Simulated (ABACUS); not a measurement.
The system is FeB2.

```
Fe B
1.0
     3.04500    0.00000    0.00000
    -1.52250    2.63705    0.00000
     0.00000    0.00000    3.03500
Fe B
1 2
Direct
  0.00000 0.00000 0.00000
  0.66667 0.33333 0.50000
  0.33333 0.66667 0.50000
```

- Program: ABACUS 3.10.1
- Task: single point
- Functional: PBE
- Potentials or basis: PseudoDojo NC SR 0.4.1 PBE standard
- Cutoff: 1361 eV
- Density cutoff: 5442 eV
- Basis: DZP LCAO (the cutoffs set its grid)
- k mesh: 10 × 10 × 9
- Occupations: fermi-dirac, width 0.05 eV
- Spin: collinear spin, ferromagnetic start
- Starting moments: [3.0, 0.0, 0.0] μB

On this cell: pressure -8.0 GPa; largest force under 0.003 eV/Å; net moment 2.57 μB per cell; site moments Fe +2.57; B +0.00 μB; band gap on the k mesh none (metal or under the smearing width).

The same run follows on a disturbed copy (atoms moved at random, drawn with an rms of 0.05 Å):

```
CELL_PARAMETERS angstrom
3.04500 0.00000 0.00000
-1.52250 2.63705 0.00000
0.00000 0.00000 3.03500
ATOMIC_POSITIONS crystal
Fe 0.01085 0.00803 0.99645
B 0.64989 0.32396 0.50258
B 0.33551 0.68032 0.50814
```

Problem. What does the disturbed cell give?

Solution. The energy (extrapolated to zero smearing) moves by +10.0 meV/atom; pressure -7.6 GPa; largest force 0.724 eV/Å; net moment 2.53 μB per cell; site moments Fe +2.54; B -0.01 μB; band gap on the k mesh none (metal or under the smearing width).

Forces on the atoms (eV/Å):
```
Fe  -0.207 -0.063  0.214
B    0.243  0.682 -0.020
B   -0.036 -0.619 -0.194
```

Stress tensor (GPa, compression positive):
```
-11.85  -0.04  -0.27
 -0.04  -8.29  -0.08
 -0.27  -0.08  -2.59
```

Caveats: the atomic orbitals were generated for these runs and aren't a published set; the basis of atomic orbitals isn't converged, which shifts pressures, moduli and gaps; a cell with one magnetic atom can't hold antiferromagnetic order, which such compounds often take.

Of two timed runs behind this (PBE single point; inputs of 3 atoms), the shorter took 32 s of wall time and the longer 64 s, on 4 MPI ranks of AMD EPYC 7B13 (Zen 3). Launch command: `OMP_NUM_THREADS=1 mpirun -np 4 abacus > log`. The hosts were shared with other jobs.
